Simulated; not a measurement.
# SbH4− (triplet): correlated methods under varied settings at a displaced geometry (v2)

Aim: run SbH4− (triplet) at one geometry under a spread of methods and options, and see what each costs and gives.

Computed with an electronic-structure code, Gaussian basis. Level: the settings change from run to run.

24 further runs of the same task are left out: 9 that didn't finish, 15 set aside as unsound or not needed.

**1. What is computed**

The geometry is a PBE0/def2-TZVPD stationary point (not a proven minimum) with its atoms shifted at random (size 0.100 Å). No spin-orbit coupling is included. Elements past krypton take def2 core potentials.

5 atoms, charge -1, spin multiplicity 3.

Atoms are counted from 1 here; the program's logs count them from 0.

Bond lengths: Sb1–H2 1.863 Å, Sb1–H3 1.919 Å, Sb1–H4 1.805 Å, Sb1–H5 1.970 Å. Angles: H2–Sb1–H3 92.4°, H2–Sb1–H4 93.7°, H2–Sb1–H5 161.8°, H3–Sb1–H4 149.7°, H3–Sb1–H5 91.8°, H4–Sb1–H5 91.6°.

**2. BCCD(T) on UHF/def2-SVP**

Contents of in.yaml:

```yaml
crystal:
  periodic: [false, false, false]
  atoms:
    - {symbol: Sb, position_ang: [0.002936, 0.001550, 0.000358]}
    - {symbol: H, position_ang: [0.194005, 1.303779, 1.318880]}
    - {symbol: H, position_ang: [-0.620302, -1.300087, 1.264874]}
    - {symbol: H, position_ang: [-0.348852, 1.202628, -1.300603]}
    - {symbol: H, position_ang: [0.420418, -1.393569, -1.326342]}
basis:
  gaussian: {orbitals: def2-SVP}
total_charge: -1
magnetization: {spin_polarized: true, initial_magnetization: 2}
correlation: {method: bccd_t, electrons: outside_noble_gas}
accuracy: high
output: {forces: true}
```

Run with:

```sh
> dft run in.yaml --threads 1 --pin off --events-out ev --progress --plain --max-ram 2393MiB
```

Log:

```text
Functional definition: HF
  name "HF"
  cite "Fock, Z. Phys. 61, 126 (1930) doi:10.1007/BF01340294"
  parent pbe
  exchange = exact_x
  correlation = 0
1103 factors; integrals over basis functions are off by at most 2.5e-9 eV
mean field evaluation 1: about -6567.8479 eV, gradient 9.5e0 eV
mean field evaluation 2: about -6567.9571 eV, gradient 9.5e0 eV
mean field evaluation 4: about -6568.8463 eV, gradient 1.4e0 eV
mean field evaluation 8: about -6568.8862 eV, gradient 7.4e-2 eV
mean field evaluation 16: about -6568.8866 eV, gradient 2.0e-8 eV
mean field evaluation 32: about -6566.0138 eV, gradient 1.5e-1 eV
mean field evaluation 64: about -6566.0171 eV, gradient 1.7e-2 eV
mean field -6568.88661290 eV, -241.4021304727 hartree, gradient 2.0e-8 eV, S^2 2.044496; 1 other end points of the search recorded, 0 dependent functions left out
determinant -6568.88661290 eV, -241.4021304727 hartree, with singles and doubles -6573.17392714 eV, -241.5596863652 hartree
determinant -6566.01714092 eV, -241.2966793226 hartree, with singles and doubles -6570.49284377 eV, -241.4611583687 hartree
9 core orbitals not correlated: weight in the atoms' cores, before any rotation towards them, 1.000 or more for the frozen orbitals, at most 0.000 for the correlated occupied ones
reference -6568.88661290 eV, -241.4021304727 hartree; 6, 4 occupied and 31, 33 virtual orbitals, 1103 factors
second order -3.36926990 eV of doubles, -0.00000000 eV of singles
cycle   1  -4.28044131 eV  change    6.9e-3 eV  update   4.9e-3
cycle   2  -4.27925126 eV  change    1.2e-3 eV  update   1.2e-3
cycle   3  -4.27884553 eV  change    4.1e-4 eV  update   7.0e-4
cycle   4  -4.27907295 eV  change   -2.3e-4 eV  update   3.5e-4
cycle   5  -4.27914217 eV  change   -6.9e-5 eV  update   1.7e-4
cycle   6  -4.27912507 eV  change    1.7e-5 eV  update   6.8e-5
cycle   7  -4.27912627 eV  change   -1.2e-6 eV  update   2.6e-5
cycle   8  -4.27912158 eV  change    4.7e-6 eV  update   1.0e-5
cycle   9  -4.27911832 eV  change    3.3e-6 eV  update   5.0e-6
cycle  10  -4.27911807 eV  change    2.4e-7 eV  update   2.5e-6
cycle  11  -4.27911853 eV  change   -4.6e-7 eV  update   1.1e-6
cycle  12  -4.27911868 eV  change   -1.5e-7 eV  update   4.3e-7
cycle  13  -4.27911867 eV  change    1.0e-8 eV  update   1.5e-7
cycle  14  -4.27911871 eV  change   -3.6e-8 eV  update   7.0e-8
cycle  15  -4.27911872 eV  change   -1.3e-8 eV  update   3.8e-8
cycle  16  -4.27911870 eV  change    1.9e-8 eV  update   2.7e-8
cycle  17  -4.27911856 eV  change    1.5e-7 eV  update   8.1e-8
cycle  18  -4.27911850 eV  change    5.2e-8 eV  update   3.0e-8
cycle  19  -4.27911849 eV  change    1.3e-8 eV  update   9.8e-9
cycle  20  -4.27911849 eV  change    2.1e-9 eV  update   4.4e-9
cycle  21  -4.27911849 eV  change   3.9e-10 eV  update   2.3e-9
cycle  22  -4.27911849 eV  change   1.1e-10 eV  update   1.2e-9
perturbative correction -0.12031929 eV, -0.0044216522 hartree
the calculation of the forces begins
Total energy: -6573.28605067 eV, -241.5638068288 hartree
Atom 0 at     0.002936     0.001550     0.000358 Å, force    -0.450691    -0.700267     0.048536 eV/Å
Atom 1 at     0.194005     1.303779     1.318880 Å, force     0.176997     0.131837     0.028062 eV/Å
Atom 2 at    -0.620302    -1.300087     1.264874 Å, force     0.061534    -0.191876     0.295557 eV/Å
Atom 3 at    -0.348852     1.202628    -1.300603 Å, force     0.059916     0.587865    -0.475081 eV/Å
Atom 4 at     0.420418    -1.393569    -1.326342 Å, force     0.152243     0.172440     0.102925 eV/Å
Dipole moment:     0.089426     0.151940    -0.002848 e Å
```

It took 12 s on 1 thread of Arm Neoverse V1, shared host; peak memory 0.31 GiB.

From the report: ⟨S²⟩ of the determinant 2.044 (pure triplet: 2.00); correlation -4.3994 eV; largest double amplitude 0.06.

**3. NEVPT2(6,6)/def2-mTZVP**

in.yaml: that of step 2 with these lines changed.

```diff
@@ -9,6 +9,7 @@
 basis:
-  gaussian: {orbitals: def2-SVP}
+  gaussian: {orbitals: def2-mTZVP}
 total_charge: -1
-magnetization: {spin_polarized: true, initial_magnetization: 2}
-correlation: {method: bccd_t, electrons: outside_noble_gas}
+magnetization: {spin_polarized: false, initial_magnetization: 2}
+hamiltonian: {pseudopotentials: {relativity: none}}
+correlation: {method: sc_nevpt2, electrons: outside_noble_gas, active_space: {window: {electrons: 6, orbitals: 6}}}
 accuracy: high
```

Launched as before.

Log:

```text
Functional definition: HF
  name "HF"
  cite "Fock, Z. Phys. 61, 126 (1930) doi:10.1007/BF01340294"
  parent pbe
  exchange = exact_x
  correlation = 0
1081 factors; integrals over basis functions are off by at most 3.2e-9 eV
mean field evaluation 1: about -6567.7280 eV, gradient 1.4e1 eV
mean field evaluation 2: about -6567.8375 eV, gradient 1.4e1 eV
mean field evaluation 4: about -6568.7620 eV, gradient 1.2e0 eV
mean field evaluation 8: about -6568.7974 eV, gradient 1.6e-1 eV
mean field evaluation 16: about -6568.7986 eV, gradient 3.0e-8 eV
mean field -6568.79863320 eV, -241.3988972786 hartree, gradient 3.0e-8 eV, S^2 2.000000; 0 other end points of the search recorded, 0 dependent functions left out
reference -6568.79863320 eV, -241.3988972786 hartree; 15, 13 occupied and 33, 35 virtual orbitals, 1081 factors
state -6569.75332554 eV, -241.4339815749 hartree
state -6569.75332554 eV, -241.4339815749 hartree; corrected -6572.11278241 eV, -241.5206900155 hartree
the calculation of the forces begins
Total energy: -6572.11278241 eV, -241.5206900155 hartree
Atom 0 at     0.002936     0.001550     0.000358 Å, force    -0.245507    -0.371973     0.072428 eV/Å
Atom 1 at     0.194005     1.303779     1.318880 Å, force     0.223880     0.146727     0.053298 eV/Å
Atom 2 at    -0.620302    -1.300087     1.264874 Å, force    -0.131582    -0.340717     0.390179 eV/Å
Atom 3 at    -0.348852     1.202628    -1.300603 Å, force    -0.080454     0.567376    -0.483369 eV/Å
Atom 4 at     0.420418    -1.393569    -1.326342 Å, force     0.233663    -0.001414    -0.032536 eV/Å
Dipole moment:     0.059102     0.066659    -0.015714 e Å
```

Run time: 5.5 s. Hardware: 1 thread of Arm Neoverse V1, shared host.

From the report: 400 determinants; active occupations 1.98, 1.96, 1.00, 1.00, 0.03, 0.03.

**4. CCSD/def2-mTZVP**

in.yaml: that of step 3 with these lines changed.

```diff
@@ -11,5 +11,5 @@
 total_charge: -1
-magnetization: {spin_polarized: false, initial_magnetization: 2}
-hamiltonian: {pseudopotentials: {relativity: none}}
-correlation: {method: sc_nevpt2, electrons: outside_noble_gas, active_space: {window: {electrons: 6, orbitals: 6}}}
+magnetization: {spin_polarized: true, initial_magnetization: 2}
+hamiltonian: {xc: {name: B3LYP}}
+correlation: {method: ccsd, electrons: outside_noble_gas}
 accuracy: high
```

The command is unchanged.

Log:

```text
Functional definition: B3LYP
  name "B3LYP"
  cite "Stephens, Devlin, Chabalowski & Frisch, J. Phys. Chem. 98, 11623 (1994) doi:10.1021/j100096a001"
  cite "Becke, Phys. Rev. A 38, 3098 (1988) doi:10.1103/PhysRevA.38.3098"
  cite "Lee, Yang & Parr, Phys. Rev. B 37, 785 (1988) doi:10.1103/PhysRevB.37.785"
  cite "Vosko, Wilk & Nusair, Can. J. Phys. 58, 1200 (1980) doi:10.1139/p80-159"
  parameter a0 = 0.2
  parameter ax = 0.72
  parameter ac = 0.81
  exchange = (1 - a0 - ax)*slater_x + ax*b88_x + a0*exact_x
  correlation = (1 - ac)*vwn_rpa_c + ac*lyp_c
1081 factors; integrals over basis functions are off by at most 3.2e-9 eV
mean field evaluation 1: about -6600.4024 eV, gradient 1.4e1 eV
mean field evaluation 2: about -6600.4734 eV, gradient 1.4e1 eV
mean field evaluation 4: about -6601.5639 eV, gradient 6.8e-1 eV
mean field evaluation 8: about -6601.5690 eV, gradient 1.7e-1 eV
mean field evaluation 16: about -6601.5695 eV, gradient 4.2e-4 eV
mean field -6601.56945062 eV, -242.6032026057 hartree, gradient 6.4e-8 eV, S^2 2.009334; 0 other end points of the search recorded, 0 dependent functions left out
9 core orbitals not correlated: weight in the atoms' cores, before any rotation towards them, 0.999 or more for the frozen orbitals, at most 0.000 for the correlated occupied ones
reference -6568.50168592 eV, -241.3879846672 hartree; 6, 4 occupied and 33, 35 virtual orbitals, 1081 factors
second order -3.25592410 eV of doubles, -0.30181942 eV of singles
cycle   1  -3.95962668 eV  change   -4.1e-1 eV  update   7.2e-2
cycle   2  -4.18490077 eV  change   -2.3e-1 eV  update   2.9e-2
cycle   3  -4.21453208 eV  change   -3.0e-2 eV  update   1.1e-2
cycle   4  -4.21470456 eV  change   -1.7e-4 eV  update   5.6e-3
cycle   5  -4.21437816 eV  change    3.3e-4 eV  update   2.9e-3
cycle   6  -4.21440911 eV  change   -3.1e-5 eV  update   1.3e-3
cycle   7  -4.21454705 eV  change   -1.4e-4 eV  update   5.1e-4
cycle   8  -4.21453200 eV  change    1.5e-5 eV  update   1.7e-4
cycle   9  -4.21447248 eV  change    6.0e-5 eV  update   5.9e-5
cycle  10  -4.21447561 eV  change   -3.1e-6 eV  update   2.3e-5
cycle  11  -4.21447396 eV  change    1.6e-6 eV  update   1.0e-5
cycle  12  -4.21447713 eV  change   -3.2e-6 eV  update   4.5e-6
cycle  13  -4.21447486 eV  change    2.3e-6 eV  update   1.6e-6
cycle  14  -4.21447482 eV  change    4.1e-8 eV  update   5.4e-7
cycle  15  -4.21447487 eV  change   -4.6e-8 eV  update   2.3e-7
cycle  16  -4.21447495 eV  change   -8.5e-8 eV  update   9.6e-8
cycle  17  -4.21447495 eV  change    1.7e-9 eV  update   4.3e-8
cycle  18  -4.21447494 eV  change    1.1e-8 eV  update   2.7e-8
cycle  19  -4.21447482 eV  change    1.2e-7 eV  update   8.2e-8
cycle  20  -4.21447480 eV  change    2.2e-8 eV  update   2.9e-8
cycle  21  -4.21447478 eV  change    1.3e-8 eV  update   1.0e-8
cycle  22  -4.21447478 eV  change    1.4e-9 eV  update   3.2e-9
cycle  23  -4.21447478 eV  change   4.2e-10 eV  update   1.4e-9
cycle  24  -4.21447478 eV  change  -2.1e-10 eV  update  5.5e-10
the calculation of the forces begins
Total energy: -6572.71616070 eV, -241.5428637587 hartree
Atom 0 at     0.002936     0.001550     0.000358 Å, force    -0.260470    -0.564032     0.063470 eV/Å
Atom 1 at     0.194005     1.303779     1.318880 Å, force     0.199208     0.215182     0.128825 eV/Å
Atom 2 at    -0.620302    -1.300087     1.264874 Å, force    -0.082712    -0.294438     0.377453 eV/Å
Atom 3 at    -0.348852     1.202628    -1.300603 Å, force    -0.059045     0.624304    -0.538211 eV/Å
Atom 4 at     0.420418    -1.393569    -1.326342 Å, force     0.203018     0.018984    -0.031537 eV/Å
Dipole moment:     0.057324     0.135564    -0.004818 e Å
```

Run time: 19 s. Hardware: 1 thread of Arm Neoverse V1, shared host.

From the report: ⟨S²⟩ of the determinant 2.009 (pure triplet: 2.00); correlation -4.2145 eV; T1 0.018; largest double amplitude 0.05. The orbitals are Kohn-Sham ones, so correlation energy and T1 don't compare with those on Hartree-Fock orbitals.

**5. NEVPT2(2,3)/def2-SVP**

in.yaml: that of step 4 with these lines changed.

```diff
@@ -9,8 +9,5 @@
 basis:
-  gaussian: {orbitals: def2-mTZVP}
+  gaussian: {orbitals: def2-SVP}
 total_charge: -1
-magnetization: {spin_polarized: true, initial_magnetization: 2}
-hamiltonian: {xc: {name: B3LYP}}
-correlation: {method: ccsd, electrons: outside_noble_gas}
-accuracy: high
-output: {forces: true}
+magnetization: {spin_polarized: false, initial_magnetization: 2}
+correlation: {method: sc_nevpt2, electrons: outside_noble_gas, active_space: {window: {electrons: 2, orbitals: 3}}}
```

Same command.

Log:

```text
Functional definition: HF
  name "HF"
  cite "Fock, Z. Phys. 61, 126 (1930) doi:10.1007/BF01340294"
  parent pbe
  exchange = exact_x
  correlation = 0
538 factors; integrals over basis functions are off by at most 6.1e-4 eV
mean field evaluation 1: about -6567.7881 eV, gradient 1.2e1 eV
mean field evaluation 2: about -6567.8981 eV, gradient 1.2e1 eV
mean field evaluation 4: about -6568.6308 eV, gradient 1.1e0 eV
mean field evaluation 8: about -6568.6515 eV, gradient 1.2e-1 eV
mean field -6568.65212045 eV, -241.3935130343 hartree, gradient 1.4e-6 eV, S^2 2.000000; 0 other end points of the search recorded, 0 dependent functions left out
reference -6568.65212045 eV, -241.3935130343 hartree; 15, 13 occupied and 31, 33 virtual orbitals, 538 factors
state -6568.65212045 eV, -241.3935130343 hartree
state -6568.65212045 eV, -241.3935130343 hartree; corrected -6572.30938136 eV, -241.5279148938 hartree
WARN: 1 active orbitals are nearly empty or full. The corrections depend on them more than the energy does, and are more stable in an active space without them
Total energy: -6572.30938136 eV, -241.5279148938 hartree
```

It took 1.5 s on 1 thread of Arm Neoverse V1, shared host.

From the report: 9 determinants; active occupations 1.00, 1.00, 0.00. The report marks this result as in doubt.

**6. CISD/def2-SVPD**

in.yaml: that of step 5 with these lines changed.

```diff
@@ -9,5 +9,6 @@
 basis:
-  gaussian: {orbitals: def2-SVP}
+  gaussian: {orbitals: def2-SVPD}
 total_charge: -1
 magnetization: {spin_polarized: false, initial_magnetization: 2}
-correlation: {method: sc_nevpt2, electrons: outside_noble_gas, active_space: {window: {electrons: 2, orbitals: 3}}}
+correlation: {active_space: {ras: {orbitals: [4, 2, 49], electrons: 10, max_holes: 2, max_particles: 2}, fixed_orbitals: true}}
+scf: {lower_state_search: off}
```

Same command.

Log:

```text
Functional definition: HF
  name "HF"
  cite "Fock, Z. Phys. 61, 126 (1930) doi:10.1007/BF01340294"
  parent pbe
  exchange = exact_x
  correlation = 0
these checks for a lower state are left out or cut short: stability, starts, cluster_reference, orbital_swaps, neighbouring_geometries, increment
731 factors; integrals over basis functions are off by at most 3.9e-4 eV
mean field evaluation 1: about -6567.9394 eV, gradient 1.3e1 eV
mean field evaluation 2: about -6567.9557 eV, gradient 1.3e1 eV
mean field evaluation 4: about -6568.8954 eV, gradient 1.2e0 eV
mean field evaluation 8: about -6568.9248 eV, gradient 1.4e-1 eV
mean field -6568.92572407 eV, -241.4035677816 hartree, gradient 8.9e-6 eV, S^2 2.000000; 0 other end points of the search recorded, 0 dependent functions left out
reference -6568.92572407 eV, -241.4035677816 hartree; 15, 13 occupied and 49, 51 virtual orbitals, 731 factors
state -6573.55000800 eV, -241.5735070818 hartree
Total energy: -6573.55000800 eV, -241.5735070818 hartree
Checks for a lower state left out: stability, starts, cluster_reference, orbital_swaps, neighbouring_geometries, increment
```

Run time: 4.7 s. Hardware: 1 thread of Arm Neoverse V1, shared host.

From the report: 342,693 determinants.

**7. CASSCF(8,6)/def2-SVP**

in.yaml: that of step 6 with these lines changed.

```diff
@@ -9,6 +9,5 @@
 basis:
-  gaussian: {orbitals: def2-SVPD}
+  gaussian: {orbitals: def2-SVP}
 total_charge: -1
 magnetization: {spin_polarized: false, initial_magnetization: 2}
-correlation: {active_space: {ras: {orbitals: [4, 2, 49], electrons: 10, max_holes: 2, max_particles: 2}, fixed_orbitals: true}}
-scf: {lower_state_search: off}
+correlation: {active_space: {window: {electrons: 8, orbitals: 6}, states: [{multiplicity: 3, weights: [0.5, 0.5]}], root: 1}}
```

Same command.

Log:

```text
Functional definition: HF
  name "HF"
  cite "Fock, Z. Phys. 61, 126 (1930) doi:10.1007/BF01340294"
  parent pbe
  exchange = exact_x
  correlation = 0
975 factors; integrals over basis functions are off by at most 1.5e-7 eV
mean field evaluation 1: about -6567.7872 eV, gradient 1.2e1 eV
mean field evaluation 2: about -6567.8992 eV, gradient 1.2e1 eV
mean field evaluation 4: about -6568.6308 eV, gradient 1.1e0 eV
mean field evaluation 8: about -6568.6517 eV, gradient 1.2e-1 eV
mean field -6568.65228788 eV, -241.3935191870 hartree, gradient 1.6e-6 eV, S^2 2.000000; 0 other end points of the search recorded, 0 dependent functions left out
reference -6568.65228788 eV, -241.3935191870 hartree; 15, 13 occupied and 31, 33 virtual orbitals, 975 factors
state -6569.20096737 eV, -241.4136827867 hartree
state -6566.24100605 eV, -241.3049062143 hartree
Total energy: -6566.24100605 eV, -241.3049062143 hartree
```

Run time: 3.2 s. Hardware: 1 thread of Arm Neoverse V1, shared host.

From the report: 225 determinants; active occupations (of the averaged states) 2.00, 1.96, 1.51, 1.48, 0.99, 0.06.

**8. CCSDT on ROHF/def2-SVP**

in.yaml: that of step 7 with these lines changed.

```diff
@@ -12,2 +12,3 @@
 magnetization: {spin_polarized: false, initial_magnetization: 2}
-correlation: {active_space: {window: {electrons: 8, orbitals: 6}, states: [{multiplicity: 3, weights: [0.5, 0.5]}], root: 1}}
+correlation: {method: ccsdt, electrons: outside_noble_gas}
+output: {forces: true}
```

Same command.

Log:

```text
Functional definition: HF
  name "HF"
  cite "Fock, Z. Phys. 61, 126 (1930) doi:10.1007/BF01340294"
  parent pbe
  exchange = exact_x
  correlation = 0
975 factors; integrals over basis functions are off by at most 1.5e-7 eV
mean field evaluation 1: about -6567.7872 eV, gradient 1.2e1 eV
mean field evaluation 2: about -6567.8992 eV, gradient 1.2e1 eV
mean field evaluation 4: about -6568.6308 eV, gradient 1.1e0 eV
mean field evaluation 8: about -6568.6517 eV, gradient 1.2e-1 eV
mean field evaluation 16: about -6568.4167 eV, gradient 4.7e0 eV
mean field evaluation 32: about -6565.5680 eV, gradient 3.8e-1 eV
mean field evaluation 64: about -6565.5711 eV, gradient 3.2e-1 eV
mean field -6568.65228788 eV, -241.3935191870 hartree, gradient 1.6e-6 eV, S^2 2.000000; 1 other end points of the search recorded, 0 dependent functions left out
determinant -6568.65228788 eV, -241.3935191870 hartree, with singles and doubles -6573.16369882 eV, -241.5593104812 hartree
determinant -6565.57780779 eV, -241.2805341279 hartree, with singles and doubles -6570.43788415 eV, -241.4591386397 hartree
9 core orbitals not correlated: weight in the atoms' cores, before any rotation towards them, 1.000 or more for the frozen orbitals, at most 0.000 for the correlated occupied ones
reference -6568.65228788 eV, -241.3935191870 hartree; 6, 4 occupied and 31, 33 virtual orbitals, 975 factors
second order -3.50566671 eV of doubles, -0.10560116 eV of singles
cycle   1  -4.22742263 eV  change   -6.1e-1 eV  update   7.7e-2
cycle   2  -4.59667189 eV  change   -3.7e-1 eV  update   3.7e-2
cycle   3  -4.64992757 eV  change   -5.3e-2 eV  update   1.8e-2
cycle   4  -4.65753165 eV  change   -7.6e-3 eV  update   1.1e-2
cycle   5  -4.65806746 eV  change   -5.4e-4 eV  update   5.0e-3
cycle   6  -4.65730568 eV  change    7.6e-4 eV  update   2.3e-3
cycle   7  -4.65859922 eV  change   -1.3e-3 eV  update   9.3e-4
cycle   8  -4.65873323 eV  change   -1.3e-4 eV  update   3.1e-4
cycle   9  -4.65853976 eV  change    1.9e-4 eV  update   1.3e-4
cycle  10  -4.65853068 eV  change    9.1e-6 eV  update   5.2e-5
cycle  11  -4.65854295 eV  change   -1.2e-5 eV  update   2.5e-5
cycle  12  -4.65854441 eV  change   -1.5e-6 eV  update   9.9e-6
cycle  13  -4.65853749 eV  change    6.9e-6 eV  update   4.4e-6
cycle  14  -4.65853295 eV  change    4.5e-6 eV  update   1.7e-6
cycle  15  -4.65853201 eV  change    9.3e-7 eV  update   8.4e-7
cycle  16  -4.65853198 eV  change    3.4e-8 eV  update   3.7e-7
the calculation of the forces begins
Total energy: -6573.31081986 eV, -241.5647170796 hartree
Atom 0 at     0.002936     0.001550     0.000358 Å, force    -0.445295    -0.701947     0.049821 eV/Å
Atom 1 at     0.194005     1.303779     1.318880 Å, force     0.178428     0.140447     0.037959 eV/Å
Atom 2 at    -0.620302    -1.300087     1.264874 Å, force     0.057112    -0.197905     0.300277 eV/Å
Atom 3 at    -0.348852     1.202628    -1.300603 Å, force     0.055513     0.594995    -0.484257 eV/Å
Atom 4 at     0.420418    -1.393569    -1.326342 Å, force     0.154243     0.164410     0.096200 eV/Å
Dipole moment:     0.088909     0.150646    -0.002839 e Å
```

It took 81 s on 1 thread of Arm Neoverse V1, shared host; peak memory 0.94 GiB.

From the report: correlation -4.6585 eV; T1 0.033; largest double amplitude 0.07.

**9. All runs side by side**

Where basis and cores are those of an earlier UCCSDT(Q)/def2-SVPD run (-6574.1372 eV), and the state is the same kind, the miss against it is given. † marks a result that the program doubts.

```csv
level,correlated,functions,energy (eV),from UCCSDT(Q) (meV),time
BCCD(T) on UHF/def2-SVP,outside noble gas,46,-6573.2861,,12 s
"NEVPT2(6,6)/def2-mTZVP",outside noble gas,48,-6572.1128,,5.5 s
CCSD/def2-mTZVP (on B3LYP orbitals),outside noble gas,48,-6572.7162,,19 s
"NEVPT2(2,3)/def2-SVP †",outside noble gas,46,-6572.3094,,1.5 s
CISD/def2-SVPD,outside noble gas,64,-6573.5500,587.2,4.7 s
"CASSCF(8,6)/def2-SVP (excited root 1 of an average)",,46,-6566.2410,,3.2 s
CCSDT on ROHF/def2-SVP,outside noble gas,46,-6573.3108,,81 s
```

**10. Results**

| quantity | value |
| --- | --- |
| runs | 7 |
| quickest | NEVPT2(2,3)/def2-SVP †, 1.5 s |
| slowest | CCSDT on ROHF/def2-SVP, 81 s |

Total energies in different bases, with other cores or another treatment of relativity can't be set against each other. CCSDT on ROHF/def2-SVP took 53 times as long as NEVPT2(2,3)/def2-SVP †; the jobs differ in more than the method.
